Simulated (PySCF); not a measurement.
# PBE0/ANO-RCC-VDZP (sfX2C) run of GaBSiH5Cl (SMILES [SiH3][B](Cl)[GaH2])

What is the vertical ionisation energy of GaBSiH5Cl at PBE0/ANO-RCC-VDZP (sfX2C)? Input form: a Python script.

The results are computed with PySCF 2.14.0.

**1. The system as given**

GaBSiH5Cl: 9 atoms, total charge 0, spin state singlet. As SMILES, `[SiH3][B](Cl)[GaH2]`. The shape comes from GFN2-xTB, which is rough for such elements, and wasn't checked as a minimum.

Bond lengths: Si1–B2 1.973 Å, B2–Cl3 1.747 Å, B2–Ga4 2.050 Å, Si1–H5 1.470 Å, Si1–H6 1.470 Å, Si1–H7 1.467 Å, Ga4–H8 1.572 Å, Ga4–H9 1.572 Å. Some angles: Si1–B2–Cl3 120.1°, Si1–B2–Ga4 160.6°, Cl3–B2–Ga4 79.3°, B2–Si1–H5 111.3°, B2–Si1–H6 111.1°, B2–Si1–H7 114.4°, B2–Ga4–H8 121.5°, B2–Ga4–H9 121.2°, H5–Si1–H6 106.1°, H5–Si1–H7 106.8°.

**2. A single-point energy at PBE0/ANO-RCC-VDZP (sfX2C)**

Input file job.py:

```python
# [SiH3][B](Cl)[GaH2]
from pyscf import gto, dft

mol = gto.M(
    atom='''
Si     0.628901     2.687493    -2.151453
B      0.032825    -0.230717     0.092294
Cl     2.028300    -2.857190    -0.040478
Ga    -1.558722    -2.479340     2.814860
H     -1.573008     3.184585    -3.769909
H      1.042713     5.008114    -0.682305
H      2.813349     2.409382    -3.836484
H     -3.147698    -4.887380     2.107082
H     -0.266678    -2.834929     5.466392
''',
    basis='ano-rcc-vdzp',
    unit='bohr',
    max_memory=1860,
    verbose=4,
    spin=0,
)

calc0 = dft.RKS(mol)
calc0.xc = 'pbe0'
calc0 = calc0.sfx2c1e()
calc0.conv_tol = 1e-10
calc0.grids.level = 4
calc0.kernel()
if not calc0.converged:
    calc0 = calc0.newton().run(calc0.mo_coeff, calc0.mo_occ)

e_tot = calc0.e_tot
print('Final energy', e_tot)
```

Run with:

```console
$ OMP_NUM_THREADS=1 python job.py
```

The program printed:

```text
PySCF version 2.14.0

[INPUT] num. atoms = 9
[INPUT] num. electrons = 72
[INPUT] charge = 0
[INPUT] spin (= nelec alpha-beta = 2S) = 0
[INPUT] symmetry False subgroup None
[INPUT] Mole.unit = bohr
[INPUT] Symbol           X                Y                Z      unit          X                Y                Z       unit  Magmom
[INPUT]  1 Si     0.332800077125   1.422160050107  -1.138499897965 AA    0.628901000000   2.687493000000  -2.151453000000 Bohr   0.0
[INPUT]  2 B      0.017370241948  -0.122090178572   0.048839881505 AA    0.032825000000  -0.230717000000   0.092294000000 Bohr   0.0
[INPUT]  3 Cl     1.073330136909  -1.511959835269  -0.021420035144 AA    2.028300000000  -2.857190000000  -0.040478000000 Bohr   0.0
[INPUT]  4 Ga    -0.824840160560  -1.312010226122   1.489559763930 AA   -1.558722000000  -2.479340000000   2.814860000000 Bohr   0.0
[INPUT]  5 H     -0.832399986195   1.685209808238  -1.994949930042 AA   -1.573008000000   3.184585000000  -3.769909000000 Bohr   0.0
[INPUT]  6 H      0.551779957130   2.650179798489  -0.361060256897 AA    1.042713000000   5.008114000000  -0.682305000000 Bohr   0.0
[INPUT]  7 H      1.488760177165   1.274990046801  -2.030179902859 AA    2.813349000000   2.409382000000  -3.836484000000 Bohr   0.0
[INPUT]  8 H     -1.665690048458  -2.586290117106   1.115019775940 AA   -3.147698000000  -4.887380000000   2.107082000000 Bohr   0.0
[INPUT]  9 H     -0.141119920254  -1.500179821376   2.892690072355 AA   -0.266678000000  -2.834929000000   5.466392000000 Bohr   0.0

nuclear repulsion = 363.932716608898
number of shells = 22
number of NR pGTOs = 448
number of NR cGTOs = 102
basis = ano-rcc-vdzp
ecp = {}

******** <class 'pyscf.x2c.sfx2c1e.sfX2C1eRKS'> ********
method = sfX2C1eRKS
initial guess = minao
damping factor = 0
level_shift factor = 0
DIIS = <class 'pyscf.scf.diis.CDIIS'>
diis_start_cycle = 1
diis_space = 8
diis_damp = 0
SCF conv_tol = 1e-10
SCF conv_tol_grad = None
SCF max_cycles = 50
direct_scf = True
direct_scf_tol = 1e-13
XC library pyscf.dft.libxc version 7.0.0
    S. Lehtola, C. Steigemann, M. J.T. Oliveira, and M. A.L. Marques.,  SoftwareX 7, 1–5 (2018)
XC functionals = pbe0
radial grids:
    Treutler-Ahlrichs [JCP 102, 346 (1995); DOI:10.1063/1.469408] (M4) radial grids

becke partition: Becke, JCP 88, 2547 (1988); DOI:10.1063/1.454033
pruning grids: <function nwchem_prune>
grids dens level: 4
symmetrized grids: False
atomic radii adjust function: <function treutler_atomic_radii_adjust>
small_rho_cutoff = 0

******** <class 'pyscf.x2c.sfx2c1e.SpinFreeX2CHelper'> ********
approx = 1e
xuncontract = 1
Set gradient conv threshold to 1e-05
Initial guess from minao.
tot grids = 194632
init E= -2723.17733456226
  HOMO = -0.257263686423043  LUMO = -0.134323710893423  gap/eV = 3.34537
cycle= 1 E= -2722.87557754373  delta_E= 0.302  |g|= 0.339  |ddm|= 3.64
  HOMO = -0.274495471073734  LUMO = -0.107287353677153  gap/eV = 4.54996
cycle= 2 E= -2722.87049509186  delta_E= 0.00508  |g|= 0.461  |ddm|= 0.484
  HOMO = -0.26453134612029  LUMO = -0.0978257660481203  gap/eV = 4.53629
cycle= 3 E= -2722.8903993239  delta_E= -0.0199  |g|= 0.0211  |ddm|= 0.215
  HOMO = -0.2678641500594  LUMO = -0.0999100544781264  gap/eV = 4.57026
cycle= 4 E= -2722.89050101131  delta_E= -0.000102  |g|= 0.00731  |ddm|= 0.0379
  HOMO = -0.267411058837064  LUMO = -0.099196732508029  gap/eV = 4.57734
cycle= 5 E= -2722.8905148192  delta_E= -1.38e-05  |g|= 0.00357  |ddm|= 0.0113
  HOMO = -0.26768957295469  LUMO = -0.0995557752881768  gap/eV = 4.57515
cycle= 6 E= -2722.89051875939  delta_E= -3.94e-06  |g|= 0.000688  |ddm|= 0.00565
  HOMO = -0.267604275081542  LUMO = -0.0994388137055906  gap/eV = 4.57602
cycle= 7 E= -2722.89051892524  delta_E= -1.66e-07  |g|= 0.000159  |ddm|= 0.0011
  HOMO = -0.267594341057486  LUMO = -0.0994407425040595  gap/eV = 4.57569
cycle= 8 E= -2722.89051893311  delta_E= -7.87e-09  |g|= 2.69e-05  |ddm|= 0.00024
  HOMO = -0.267597500389515  LUMO = -0.0994410950176841  gap/eV = 4.57577
cycle= 9 E= -2722.89051893338  delta_E= -2.72e-10  |g|= 6.19e-06  |ddm|= 5.11e-05
  HOMO = -0.267598208796492  LUMO = -0.0994417209829375  gap/eV = 4.57577
cycle= 10 E= -2722.89051893338  delta_E= -6.37e-12  |g|= 2.17e-06  |ddm|= 1.15e-05
  HOMO = -0.267597600272959  LUMO = -0.0994410948354143  gap/eV = 4.57577
Extra cycle  E= -2722.89051893338  delta_E=    0  |g|= 2.32e-06  |ddm|= 7.01e-06
converged SCF energy = -2722.89051893338
Final energy -2722.890518933384
```

Run time: 44 s. Hardware: 1 thread of Intel Xeon Platinum 8488C (Sapphire Rapids), shared host; peak memory 0.55 GiB.

**3. The doublet cation**

Input file mol.xyz:

```xyz
9

Si     0.332800     1.422160    -1.138500
B      0.017370    -0.122090     0.048840
Cl     1.073330    -1.511960    -0.021420
Ga    -0.824840    -1.312010     1.489560
H     -0.832400     1.685210    -1.994950
H      0.551780     2.650180    -0.361060
H      1.488760     1.274990    -2.030180
H     -1.665690    -2.586290     1.115020
H     -0.141120    -1.500180     2.892690
```

Input file run.py:

```python
from pyscf import gto, dft

mol = gto.Mole()
mol.atom = 'mol.xyz'
mol.charge = 1
mol.basis = 'ano-rcc-vdzp'
mol.verbose = 3
mol.max_memory = 1860
mol.spin = 1
mol.build()

mf = dft.UKS(mol, xc='pbe0')
mf = mf.x2c()
mf.conv_tol = 1e-10
mf.grids.level = 4
mf.kernel()
if not mf.converged:
    mf = mf.newton().run(mf.mo_coeff, mf.mo_occ)

energy = mf.e_tot
print('E(%s) = %.9f' % ('PBE0', energy))
```

Run with:

```console
$ OMP_NUM_THREADS=1 python run.py
```

The program printed:

```text
converged SCF energy = -2722.55289389995  <S^2> = 0.75363847  2S+1 = 2.0036352
E(PBE0) = -2722.552893900
```

It took 58 s on 1 thread of Intel Xeon Platinum 8488C (Sapphire Rapids), shared host; peak memory 0.57 GiB.

**4. Results**

Level: PBE0/ANO-RCC-VDZP (sfX2C).

```
                                          quantity           value
                   singlet GaBSiH5Cl: total energy  -2722.89052 Eh
                  singlet GaBSiH5Cl: dipole moment          1.28 D
                    singlet GaBSiH5Cl: HOMO energy        -7.28 eV
                    singlet GaBSiH5Cl: LUMO energy        -2.71 eV
                  singlet GaBSiH5Cl: HOMO–LUMO gap         4.58 eV
                      doublet cation: total energy  -2722.55289 Eh
doublet cation: HOMO energy (highest over α and β)       -13.38 eV
 doublet cation: LUMO energy (lowest over α and β)       -11.06 eV
                              doublet cation: ⟨S²⟩           0.754
vertical ionisation energy (to the doublet cation)        9.187 eV
```

The vertical ionisation energy comes to 9.19 eV (886 kJ/mol). −ε(HOMO) before ionisation, 7.28 eV, is 1.91 eV below this ionisation energy. Mulliken charges (singlet GaBSiH5Cl) run from -0.20 on H9 to +0.57 on Ga4.
